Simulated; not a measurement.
# Na on Al (Aluminum) (100), part 2 of 4

The task, for Al (Aluminum): prepare the clean (100) slab, then compare the adsorption sites of Na.

DFT PBE+D3(BJ), scalar-relativistic, plane waves, PAW. The steps go on from the part before.

### 4 Na at the top (Al) site

File input.yaml:

```yaml
crystal:
  lattice:
    - [3.9827327097, 0.0, 0.0]
    - [0.0, 3.9827327097, 0.0]
    - [0.0, 0.0, 24.9740990645]
  atoms:
    - { symbol: Al, position: [0.0, 0.5, 0.3403526181] }
    - { symbol: Al, position: [0.5, 0.0, 0.3403526181] }
    - { symbol: Al, position: [0.5, 0.5, 0.420089883] }
    - { symbol: Al, position: [0.0, 0.0, 0.420089883] }
    - { symbol: Al, position: [0.0, 0.5, 0.5026554454] }
    - { symbol: Al, position: [0.5, 0.0, 0.5026554454] }
    - { symbol: Al, position: [0.5, 0.5, 0.5847148879] }
    - { symbol: Al, position: [0.0, 0.0, 0.5847148879] }
    - { symbol: Na, position: [0.5, 0.5, 0.7000343632] }
basis:
  ecutwfc: 420
kpoints:
  mp_grid: { grid: [7, 7, 1] }
hamiltonian:
  xc: pbe
  dispersion: d3bj
scf:
  occupations: { method: gaussian, width: 0.1 }
output:
  forces: true
  eigenvalues: true
  write_density: true
  write_potential: true
  elf: true
  volumetric_format: npy
relax:
  adjacent_minimum: "off"
  f_tol: 0.03
  max_steps: 70
  constraints: [{ sites: [0, 1, 2, 3] }]
efield:
  axis: 3
  dipole_correction: true
```

Run with:

```sh
$ dft run input.yaml --threads 1 --pin off --max-ram 2560MiB --backend cpu --events-out ev --progress --plain --runs-dir out
```

What it wrote:

```text
Warning: RAYON_NUM_THREADS=1 ignored (pool sized by the plan → 1); use --threads N
Engine: dft, x86_64-unknown-linux-gnu
Pseudopotentials: kind: paw
Pseudopotential: Al, paw, valence charge 3, recommended cutoff 420 eV (normal), Al.paw
Pseudopotential: Na, paw, valence charge 9, recommended cutoff 420 eV (normal), Na.paw
Functional definition: PBE
  parameter kappa = 0.804
  parameter beta = 0.06672455060314922
  exchange = pbe_x(kappa = kappa, mu = beta*pi^2/3)
  correlation = pbe_c(beta = beta)
Crystal: 9 atoms, lattice volume = 396.143 Å³
Basis set: ecut = 420 eV, 7747 PW (Γ), exchange–correlation on 54×54×360 points (8 copies of the dense FFT grid, shifted against one another)
Bands: 26, of which v1, the nominal top of the filled ones, is band 17 counted from 1 (16 counted from 0)
Symmetry: 8 space group operations
Space group: P4mm (ITA 99), of the structure as read, at distance tolerance 7.3e-5 Å
k-points: 10 of 49
Non-local potential: Al, projectors of the file, l = 0: 2, l = 1: 2, l = 2: 1
Non-local potential: Na, projectors of the file, l = 0: 3, l = 1: 2, l = 2: 1
PAW form: soft (Blöchl's): semilocal exchange-correlation on the pseudo side does not see the compensation charge
PAW one-centre angular grid: Al, 110 points (default); XC on 64 Gauss nodes
PAW one-centre angular grid: Na, 110 points (default); XC on 64 Gauss nodes
Initial density: superposition of atomic densities (neutral atoms: chi_scale 0, normalization atom), corrected by the library's trained network
Initial wavefunctions: pseudopotential atomic-orbital guess
Functional: x = pbe(κ = 0.804, μ = 0.2195149727645171), c = pbe(β = 0.06672455060314922)
SCF iter   1: F=—  HF=-5786.797231 eV  |F-HF|=—  |Δ(HF+E_count)|=         —  Δρ=1.05e-3  dr2=9.69e-2  ethr=1.77e-3  p=0.099 e·Å  D=4.50e-2 V/Å  ΔV_dip=-1.12 eV  dr2_dipole=3.81e-2  V_vac-E_F(+/−)=2.98/4.11 eV  ⟨swp⟩=10.8  Hψ=1737  notcnv=0
efield: sawtooth ramp at fractional position 0.9702 (placed from the atoms, in the widest stretch of the axis that holds none; the zero of the levels goes with the place), width 0.1000; the density the first Hamiltonian is built on has a dipole p = 0.099 e·Å; the dipole correction subtracts the counter field D = 4.50e-2 V/Å, which shifts the + side's vacuum level by -1.12 eV against the − side's; the planar-averaged density in the ramp window peaks in size at 5.6e-5 e/Å³
preconditioner: auto → LDOS  [metal: Δε(μ)=0.047 eV  Ē_g=6.082 eV  σ=0.100 eV  W_gap=0.25  n_scr=42 (ndim 8)  ℏωp=9.3 eV  f_vac=0.455  D(μ)=5.03/eV (n_scr^D=12)  β→1.0]
SCF iter   2: F=—  HF=-5786.797003 eV  |F-HF|=—  |Δ(HF+E_count)|=   2.27e-4  Δρ=3.04e-4  dr2=3.24e-3  ethr=2.94e-4  p=0.121 e·Å  D=5.54e-2 V/Å  ΔV_dip=-1.38 eV  dr2_dipole=1.49e-5  V_vac-E_F(+/−)=2.92/4.30 eV  ⟨swp⟩=1.3  Hψ=343  notcnv=0  defer=7
SCF iter   3: F=—  HF=-5786.797022 eV  |F-HF|=—  |Δ(HF+E_count)|=   1.83e-5  Δρ=9.57e-5  dr2=2.26e-4  ethr=9.80e-6  p=0.121 e·Å  D=5.55e-2 V/Å  ΔV_dip=-1.39 eV  dr2_dipole=1.75e-5  V_vac-E_F(+/−)=2.91/4.30 eV  ⟨swp⟩=2.3  Hψ=382  notcnv=0  defer=7
SCF iter   4: F=—  HF=-5786.797038 eV  |F-HF|=—  |Δ(HF+E_count)|=   1.58e-5  Δρ=4.73e-5  dr2=2.84e-5  ethr=6.86e-7  p=0.122 e·Å  D=5.56e-2 V/Å  ΔV_dip=-1.39 eV  dr2_dipole=2.09e-8  V_vac-E_F(+/−)=2.91/4.30 eV  ⟨swp⟩=2.7  Hψ=376  notcnv=0  defer=7
iter 5 did not close the SCF: its close was put off for the readings that it lacked (scf_convergence_deferred on its scf_iter line)
SCF iter   5: F=-5786.797035 eV  HF=-5786.797037 eV  |F-HF|=1.62e-6  |Δ(HF+E_count)|=   9.46e-7  Δρ=1.11e-5  dr2=3.31e-6  ethr=8.59e-8  p=0.122 e·Å  D=5.56e-2 V/Å  ΔV_dip=-1.39 eV  dr2_dipole=5.22e-7  V_vac-E_F(+/−)=2.91/4.30 eV  ⟨swp⟩=2.4  Hψ=395  notcnv=0  defer=7
SCF iter   6: F=-5786.797037 eV  HF=-5786.797037 eV  |F-HF|=6.24e-8  |Δ(HF+E_count)|=   8.09e-7  Δρ=3.21e-6  dr2=3.12e-7  ethr=1.00e-8  p=0.122 e·Å  D=5.57e-2 V/Å  ΔV_dip=-1.39 eV  dr2_dipole=2.26e-9  V_vac-E_F(+/−)=2.90/4.30 eV  ⟨swp⟩=19.2  Hψ=2451  notcnv=0
SCF 1 converged in 6 iterations: F = -5786.797037 eV  dr2 = 3.12e-7
relax step   1: F+E_penalty+E_count = -5786.79703747 eV  Δ(F+E_penalty+E_count) = +0.000e0 eV  max|allowed force component| = 3.925e-1 eV/Å  Δτ_max = 0.0000 Å  (6 SCF iters, dr2 threshold 2.25e-5 eV, accepted)
Initial density: handed on by an earlier stage of this run
Initial wavefunctions: those handed on with the density
iter 1 solved again at ethr=9.15e-5 eV; its pass at ethr=3.10e-3 eV (dr2=3.02e-2 eV) is discarded
SCF iter   1: F=—  HF=-5786.842648 eV  |F-HF|=—  |Δ(HF+E_count)|=         —  Δρ=1.23e-3  dr2=2.69e-2  ethr=9.15e-5  p=0.122 e·Å  D=5.57e-2 V/Å  ΔV_dip=-1.39 eV  dr2_dipole=1.79e-3  V_vac-E_F(+/−)=2.91/4.30 eV  ⟨swp⟩=1.9  Hψ=1157  notcnv=0  defer=21
efield: sawtooth ramp at fractional position 0.9702 (handed on by an earlier solve), width 0.1000; the density the first Hamiltonian is built on has a dipole p = 0.122 e·Å; the dipole correction subtracts the counter field D = 5.57e-2 V/Å, which shifts the + side's vacuum level by -1.39 eV against the − side's; the planar-averaged density in the ramp window peaks in size at 1.4e-5 e/Å³
preconditioner: auto → LDOS  [metal: Δε(μ)=0.053 eV  Ē_g=6.097 eV  σ=0.100 eV  W_gap=0.29  n_scr=42 (ndim 8)  ℏωp=9.3 eV  f_vac=0.458  D(μ)=3.98/eV (n_scr^D=10)  β→1.0]
SCF iter   2: F=—  HF=-5786.838645 eV  |F-HF|=—  |Δ(HF+E_count)|=   4.00e-3  Δρ=4.15e-4  dr2=1.70e-3  ethr=8.16e-5  p=0.125 e·Å  D=5.70e-2 V/Å  ΔV_dip=-1.42 eV  dr2_dipole=5.67e-6  V_vac-E_F(+/−)=2.86/4.29 eV  ⟨swp⟩=2.3  Hψ=374  notcnv=0  defer=21
SCF iter   3: F=—  HF=-5786.838482 eV  |F-HF|=—  |Δ(HF+E_count)|=   1.63e-4  Δρ=1.42e-4  dr2=3.63e-4  ethr=5.16e-6  p=0.126 e·Å  D=5.74e-2 V/Å  ΔV_dip=-1.43 eV  dr2_dipole=3.53e-5  V_vac-E_F(+/−)=2.86/4.29 eV  ⟨swp⟩=2.2  Hψ=387  notcnv=0  defer=21
SCF iter   4: F=—  HF=-5786.838440 eV  |F-HF|=—  |Δ(HF+E_count)|=   4.15e-5  Δρ=5.56e-5  dr2=4.83e-5  ethr=1.10e-6  p=0.126 e·Å  D=5.75e-2 V/Å  ΔV_dip=-1.44 eV  dr2_dipole=6.51e-6  V_vac-E_F(+/−)=2.85/4.29 eV  ⟨swp⟩=2.3  Hψ=333  notcnv=0  defer=21
iter 5 did not close the SCF: its close was put off until two iterations running show no level that it waits for move by more than its bar (scf_convergence_deferred on its scf_iter line)
SCF iter   5: F=-5786.838431 eV  HF=-5786.838434 eV  |F-HF|=3.21e-6  |Δ(HF+E_count)|=   6.01e-6  Δρ=1.52e-5  dr2=4.80e-6  ethr=2.92e-8  p=0.126 e·Å  D=5.76e-2 V/Å  ΔV_dip=-1.44 eV  dr2_dipole=9.89e-7  V_vac-E_F(+/−)=2.85/4.29 eV  ⟨swp⟩=21.8  Hψ=2647  notcnv=0
SCF iter   6: F=-5786.838434 eV  HF=-5786.838434 eV  |F-HF|=1.19e-7  |Δ(HF+E_count)|=   1.06e-7  Δρ=3.38e-6  dr2=2.31e-7  ethr=1.45e-8  p=0.126 e·Å  D=5.77e-2 V/Å  ΔV_dip=-1.44 eV  dr2_dipole=1.05e-7  V_vac-E_F(+/−)=2.85/4.29 eV  ⟨swp⟩=11.7  Hψ=1970  notcnv=0
SCF 2 converged in 6 iterations: F = -5786.838434 eV  dr2 = 2.31e-7
relax step   2: F+E_penalty+E_count = -5786.83843430 eV  Δ(F+E_penalty+E_count) = -4.140e-2 eV  max|allowed force component| = 1.305e-1 eV/Å  Δτ_max = 0.1002 Å  (6 SCF iters, dr2 threshold 9.63e-6 eV, accepted)
SCF iter   1: F=—  HF=-5786.846456 eV  |F-HF|=—  |Δ(HF+E_count)|=         —  Δρ=8.27e-4  dr2=1.20e-2  ethr=2.56e-4  p=0.126 e·Å  D=5.77e-2 V/Å  ΔV_dip=-1.44 eV  dr2_dipole=7.83e-4  V_vac-E_F(+/−)=2.84/4.28 eV  ⟨swp⟩=3.9  Hψ=744  notcnv=0  defer=19
efield: sawtooth ramp at fractional position 0.9702 (handed on by an earlier solve), width 0.1000; the density the first Hamiltonian is built on has a dipole p = 0.126 e·Å; the dipole correction subtracts the counter field D = 5.77e-2 V/Å, which shifts the + side's vacuum level by -1.44 eV against the − side's; the planar-averaged density in the ramp window peaks in size at 1.1e-5 e/Å³
preconditioner: auto → LDOS  [metal: Δε(μ)=0.044 eV  Ē_g=6.083 eV  σ=0.100 eV  W_gap=0.24  n_scr=42 (ndim 8)  ℏωp=9.3 eV  f_vac=0.461  D(μ)=5.58/eV (n_scr^D=16)  β→1.0]
SCF iter   2: F=—  HF=-5786.844335 eV  |F-HF|=—  |Δ(HF+E_count)|=   2.12e-3  Δρ=4.08e-4  dr2=1.51e-3  ethr=3.63e-5  p=0.128 e·Å  D=5.86e-2 V/Å  ΔV_dip=-1.46 eV  dr2_dipole=7.21e-6  V_vac-E_F(+/−)=2.83/4.29 eV  ⟨swp⟩=2.2  Hψ=434  notcnv=0  defer=20
SCF iter   3: F=—  HF=-5786.844241 eV  |F-HF|=—  |Δ(HF+E_count)|=   9.40e-5  Δρ=1.09e-4  dr2=1.95e-4  ethr=4.58e-6  p=0.128 e·Å  D=5.83e-2 V/Å  ΔV_dip=-1.46 eV  dr2_dipole=2.11e-6  V_vac-E_F(+/−)=2.83/4.28 eV  ⟨swp⟩=2.2  Hψ=376  notcnv=0  defer=20
SCF iter   4: F=—  HF=-5786.844144 eV  |F-HF|=—  |Δ(HF+E_count)|=   9.75e-5  Δρ=2.86e-5  dr2=1.58e-5  ethr=5.89e-7  p=0.128 e·Å  D=5.85e-2 V/Å  ΔV_dip=-1.46 eV  dr2_dipole=1.70e-6  V_vac-E_F(+/−)=2.82/4.28 eV  ⟨swp⟩=2.6  Hψ=379  notcnv=0  defer=20
SCF iter   5: F=—  HF=-5786.844143 eV  |F-HF|=—  |Δ(HF+E_count)|=   7.61e-7  Δρ=7.58e-6  dr2=2.45e-6  ethr=4.79e-8  p=0.128 e·Å  D=5.86e-2 V/Å  ΔV_dip=-1.46 eV  dr2_dipole=2.17e-6  V_vac-E_F(+/−)=2.82/4.28 eV  ⟨swp⟩=2.3  Hψ=325  notcnv=0  defer=20
SCF iter   6: F=-5786.844143 eV  HF=-5786.844143 eV  |F-HF|=1.18e-7  |Δ(HF+E_count)|=   5.34e-8  Δρ=4.55e-6  dr2=4.73e-7  ethr=3.23e-9  p=0.129 e·Å  D=5.87e-2 V/Å  ΔV_dip=-1.47 eV  dr2_dipole=4.89e-8  V_vac-E_F(+/−)=2.82/4.28 eV  ⟨swp⟩=21.1  Hψ=2340  notcnv=0
SCF 3 converged in 6 iterations: F = -5786.844143 eV  dr2 = 4.73e-7
relax step   3: F+E_penalty+E_count = -5786.84414307 eV  Δ(F+E_penalty+E_count) = -5.709e-3 eV  max|allowed force component| = 3.037e-2 eV/Å  Δτ_max = 0.0751 Å  (6 SCF iters, dr2 threshold 1.06e-6 eV, accepted)
SCF iter   1: F=—  HF=-5786.844551 eV  |F-HF|=—  |Δ(HF+E_count)|=         —  Δρ=2.05e-4  dr2=1.85e-3  ethr=1.90e-5  p=0.129 e·Å  D=5.87e-2 V/Å  ΔV_dip=-1.47 eV  dr2_dipole=5.33e-4  V_vac-E_F(+/−)=2.82/4.29 eV  ⟨swp⟩=2.0  Hψ=618  notcnv=0  defer=21
efield: sawtooth ramp at fractional position 0.9702 (handed on by an earlier solve), width 0.1000; the density the first Hamiltonian is built on has a dipole p = 0.129 e·Å; the dipole correction subtracts the counter field D = 5.87e-2 V/Å, which shifts the + side's vacuum level by -1.47 eV against the − side's; the planar-averaged density in the ramp window peaks in size at 1.1e-5 e/Å³
preconditioner: auto → LDOS  [metal: Δε(μ)=0.052 eV  Ē_g=6.077 eV  σ=0.100 eV  W_gap=0.28  n_scr=42 (ndim 8)  ℏωp=9.3 eV  f_vac=0.461  D(μ)=5.08/eV (n_scr^D=12)  β→1.0]
SCF iter   2: F=—  HF=-5786.844408 eV  |F-HF|=—  |Δ(HF+E_count)|=   1.43e-4  Δρ=8.80e-5  dr2=1.47e-4  ethr=5.61e-6  p=0.128 e·Å  D=5.85e-2 V/Å  ΔV_dip=-1.46 eV  dr2_dipole=3.23e-5  V_vac-E_F(+/−)=2.82/4.28 eV  ⟨swp⟩=1.2  Hψ=350  notcnv=0  defer=21
SCF iter   3: F=—  HF=-5786.844394 eV  |F-HF|=—  |Δ(HF+E_count)|=   1.43e-5  Δρ=3.76e-5  dr2=2.67e-5  ethr=4.46e-7  p=0.128 e·Å  D=5.86e-2 V/Å  ΔV_dip=-1.46 eV  dr2_dipole=1.57e-6  V_vac-E_F(+/−)=2.82/4.28 eV  ⟨swp⟩=2.1  Hψ=359  notcnv=0  defer=21
SCF iter   4: F=—  HF=-5786.844332 eV  |F-HF|=—  |Δ(HF+E_count)|=   6.16e-5  Δρ=4.70e-6  dr2=3.25e-7  ethr=8.10e-8  p=0.128 e·Å  D=5.86e-2 V/Å  ΔV_dip=-1.46 eV  dr2_dipole=2.62e-9  V_vac-E_F(+/−)=2.82/4.28 eV  ⟨swp⟩=2.7  Hψ=363  notcnv=0  defer=21
SCF iter   5: F=-5786.844333 eV  HF=-5786.844333 eV  |F-HF|=1.86e-9  |Δ(HF+E_count)|=   1.71e-7  Δρ=1.26e-6  dr2=4.49e-8  ethr=3.03e-10  p=0.128 e·Å  D=5.86e-2 V/Å  ΔV_dip=-1.46 eV  dr2_dipole=3.05e-10  V_vac-E_F(+/−)=2.82/4.28 eV  ⟨swp⟩=17.7  Hψ=2147  notcnv=0
SCF 4 converged in 5 iterations: F = -5786.844333 eV  dr2 = 4.49e-8
relax step   4: F+E_penalty+E_count = -5786.84433266 eV  Δ(F+E_penalty+E_count) = -1.896e-4 eV  max|allowed force component| = 8.020e-3 eV/Å  Δτ_max = 0.0111 Å  (5 SCF iters, accepted)
WARN: The input density's exchange-correlation potential varies sharply where the density is thin. Do not read a vacuum level from v_tot or v_xc, or from such a field of the output density. On a cell that repeats whose density bears no net charge and no dipole along the vacuum's axis use v_es (v_loc + v_h of the components); under efield.dipole_correction with no amplitude use v_es + v_field, which holds any external_charges[].barrier, or the levels of the report's work_function block, which leave it out; under a non-zero efield.amplitude the vacuum is tilted and has no level; on a cell that repeats and bears such a dipole with no correction it is tilted too, and efield.dipole_correction with no amplitude gives each side of its ramp a level where efield: is served; in a cell that repeats whose density bears a net charge (total_charge, or a fill off its count) it is curved and has none; of a slab under crystal.periodic whose density bears no net charge use v_es, which has a level on each side, short of where the two are joined; of another it falls or rises all the way out and has none; of a slab beside external_charges read slab_vacuum_level instead, which it has where they leave it neutral. The grid or the basis barely resolves most such structure, and the values can differ between equally converged runs; as a rule a tighter scf.convergence.dr2_threshold does not remove it. Where the density itself ripples (under the LDA too) a higher basis.ecutwfc lessens it. The files hold the spikes' plane waves up to the density's cutoff. Files: v_tot and the like, and their columns of v_z.tsv (output.write_potential); v_xc and the like, and their columns of v_comp_z.tsv (output.write_potential_components); where files of the output density stand in their place, no point of their own thin density is over the threshold below, and this is of outcome.potential() and, of a run that writes arrays (npy), the arrays of these names. Measured: with its Gaussian average of σ = 0.25 Å subtracted twice, the exchange-correlation potential is over 0.1 eV at 1 of the grid points where the equally averaged density (valence and model cores) is under 1e-3 e/Å³, and 0.111 eV at the most among them, at an averaged density of 2.0e-7 e/Å³. See output.write_potential in the manual, Limitations
SCF converged after 5 iterations
Free energy (F): -5786.844333 eV
Harris-Foulkes:  -5786.844333 eV  (|F-HF|=1.86e-9)
Internal energy: -5786.818660 eV  (E = F + TS)
E sigma→0 (E₀):  -5786.831496 eV
Entropy (-TS):   -0.025672 eV (-2.852 meV/atom)
Fermi energy:    0.839199 eV
Dipole field:    D = 0.058638 V/Å  (p = 0.128372 e·Å, saw-weighted, corrected)
Work function:   Φ+ = 2.8164 eV   Φ− = 4.2811 eV
Levels:          The Fermi level and band energies are counted from a zero that moves with the ramp; work functions are not
--- Per-component energies (eV) ---
  E_band       = -332.317522
  E_kinetic    = 295.506805
  E_local      = -9115.053261  (includes V_loc(G=0)·N_el)
  E_nonlocal   = 199.461277
  E_hartree    = 4316.321727
  E_xc         = -352.042380
  E_vxc        = -275.266964  (∫ρ·V_xc dr)
  E_paw        = -4001.921556  (= ΣΔE_a)
  E_vpaw       = -69.323155  (= ΣTr[D̂ρ^β])
  E_aug_tail   = -0.000047  (compensation charges beyond the density's cutoff)
  E_efield     = 0.003764  (sawtooth field / dipole correction)
  E_vefield    = -0.268880  (∫n·V_field dr)
  E_ewald      = 2873.104479
  E_disp       = -2.199468  (pairwise vdW)
  E_smearing   = -0.025672  (= −TS)
  E_closure    = 0.000000  (closes the sum)
  Σ components = -5786.844333   (vs F -5786.844333, Δ=0.00e0)
--- Forces (eV/Å), atoms counted from 1 ---
  atom   1  Al     0.00000000     0.00000000    -0.21095033
  atom   2  Al     0.00000000     0.00000000    -0.21095033
  atom   3  Al    -0.00000000     0.00000000     0.19027662
  atom   4  Al    -0.00000000     0.00000000     0.25486143
  atom   5  Al    -0.00000000     0.00000000    -0.00374555
  atom   6  Al    -0.00000000     0.00000000    -0.00374555
  atom   7  Al     0.00000000     0.00000000    -0.00459121
  atom   8  Al     0.00000000     0.00000000    -0.00801977
  atom   9  Na     0.00000000     0.00000000    -0.00309222
  max |Σ_I F_I| component: 4.31e-5 eV/Å
--- Band table (eV; the first three rows and the last of 10) ---
  k-point 0: bands = ["-52.5140", "-24.4369", "-24.4249", "-24.4249", "-9.9738", "-8.6591", "-6.5228", "-3.9056", "-1.7668", "-1.5978", "-1.5978", "-0.3951", "-0.3951", "-0.1958", "-0.1535", "0.0866", "1.1699", "1.2259", "1.6346", "1.6346", "1.9203", "3.0574", "3.2948", "3.3066", "4.0970", "4.1392"]
  k-point 1: bands = ["-52.5140", "-24.4367", "-24.4266", "-24.4248", "-9.7843", "-8.4710", "-6.3364", "-3.7252", "-3.3332", "-2.0836", "-1.5823", "-1.4247", "-0.2222", "-0.0278", "0.0339", "0.2659", "1.3323", "1.8080", "1.9649", "2.0890", "2.4752", "3.1188", "3.4562", "3.5946", "4.2468", "4.2988"]
  k-point 2: bands = ["-52.5139", "-24.4363", "-24.4303", "-24.4245", "-9.2171", "-7.9087", "-5.7789", "-5.3123", "-4.0376", "-3.1584", "-1.9473", "-1.0440", "-0.9052", "0.2962", "0.4097", "0.7962", "0.8517", "1.8786", "2.3277", "2.5526", "2.7508", "2.7868", "3.9347", "3.9437", "4.0054", "4.5016"]
  k-point 9: bands = ["-52.5136", "-24.4353", "-24.4325", "-24.4325", "-6.6031", "-5.3829", "-5.3189", "-5.2355", "-4.0895", "-4.0118", "-3.9684", "-3.2099", "-2.7525", "-1.9878", "-1.9098", "-0.8602", "-0.4080", "0.5958", "0.7043", "1.2972", "2.1474", "2.7030", "2.8959", "3.4948", "3.9706", "4.5517"]
--- Relaxed structure (4 steps of the walk, 4 accepted, 0 SCFs on fresh bases) ---
  F+E_penalty+E_count = -5786.84433266 eV   max|allowed force component| = 8.020e-3 eV/Å
  atoms:
    - { symbol: Al, position: [0.0, 0.49999999999999994, 0.34035261809999995] }
    - { symbol: Al, position: [0.49999999999999994, 0.0, 0.34035261809999995] }
    - { symbol: Al, position: [0.49999999999999994, 0.49999999999999994, 0.420089883] }
    - { symbol: Al, position: [0.0, 0.0, 0.420089883] }
    - { symbol: Al, position: [2.1760648734058226e-34, 0.49999999999999994, 0.5032958181985577] }
    - { symbol: Al, position: [0.49999999999999994, 0.0, 0.5032958181985577] }
    - { symbol: Al, position: [0.49999999999999994, 0.49999999999999994, 0.5797229719551967] }
    - { symbol: Al, position: [-4.699695664091742e-34, 0.0, 0.5919548519170398] }
    - { symbol: Na, position: [0.49999999999999994, 0.49999999999999994, 0.6952965591582912] }
```

It took 12 s on 1 thread of AMD EPYC 9R05 (Zen 5), shared host; peak memory 0.53 GiB.

The steps of the relaxation:

| step | energy from step 1 (eV/cell) | largest force component (eV/Å) |
| --- | --- | --- |
| 1 | 0.0000 | 0.3925 |
| 2 | -0.0414 | 0.1305 |
| 3 | -0.0471 | 0.0304 |
| 4 | -0.0473 | 0.0080 |

Step 1 is the start.

Read from this run: work function 2.82 eV (top face), 4.28 eV (bottom face); dipole along +c 0.128 e·Å per cell.

Density in a lattice plane of the grid's cell (edges 3.98 and 24.97 Å, at 0.500 of the third edge), which holds Al and Na.

Values in e/Å³, 12 rows by 6 columns:
```
0.00 0.00 0.00 0.00 0.00 0.00
0.00 0.00 0.00 0.00 0.00 0.00
0.01 0.01 0.01 0.02 0.01 0.01
0.02 0.03 0.14 1.10 0.14 0.03
0.10 0.15 0.15 0.07 0.15 0.15
0.07 0.15 0.17 0.12 0.17 0.15
0.12 0.17 0.15 0.07 0.15 0.17
0.07 0.16 0.15 0.10 0.15 0.16
0.01 0.01 0.01 0.00 0.01 0.01
0.00 0.00 0.00 0.00 0.00 0.00
0.00 0.00 0.00 0.00 0.00 0.00
0.00 0.00 0.00 0.00 0.00 0.00
```
Columns run along the first of these edges and rows up along the second, over one cell in 6 and 12 even steps from the bottom left corner. Atoms in the plane (fractional): Al at (0.00, 0.34), Al at (0.50, 0.42), Al at (0.00, 0.50), Al at (0.50, 0.58), Na at (0.50, 0.70).

ELF in the same plane.

Ten even steps from '0' (0.00) to '9' (0.79):
```
000000
000000
000000
445554
740004
306260
121012
257075
577377
325252
567376
466066
335253
995259
320002
000000
000000
000000
000000
000000
```
Columns run along the first of these edges and rows up along the second, over one cell in 6 and 20 even steps from the bottom left corner. Atoms in the plane (fractional): Al at (0.00, 0.34), Al at (0.50, 0.42), Al at (0.00, 0.50), Al at (0.50, 0.58), Na at (0.50, 0.70).

Both are smooth fields of the valence electrons: close to the nuclei they are not physical.

The highest ELF values outside the cores: 0.84 beside Al, off the lines to its neighbours, 1.2 Å from Al; 0.84 on the Al–Na line, 1.1 Å from Al; 0.67 on the Al–Al line, 1.1 Å from Al.

[end of part 2 of 4]
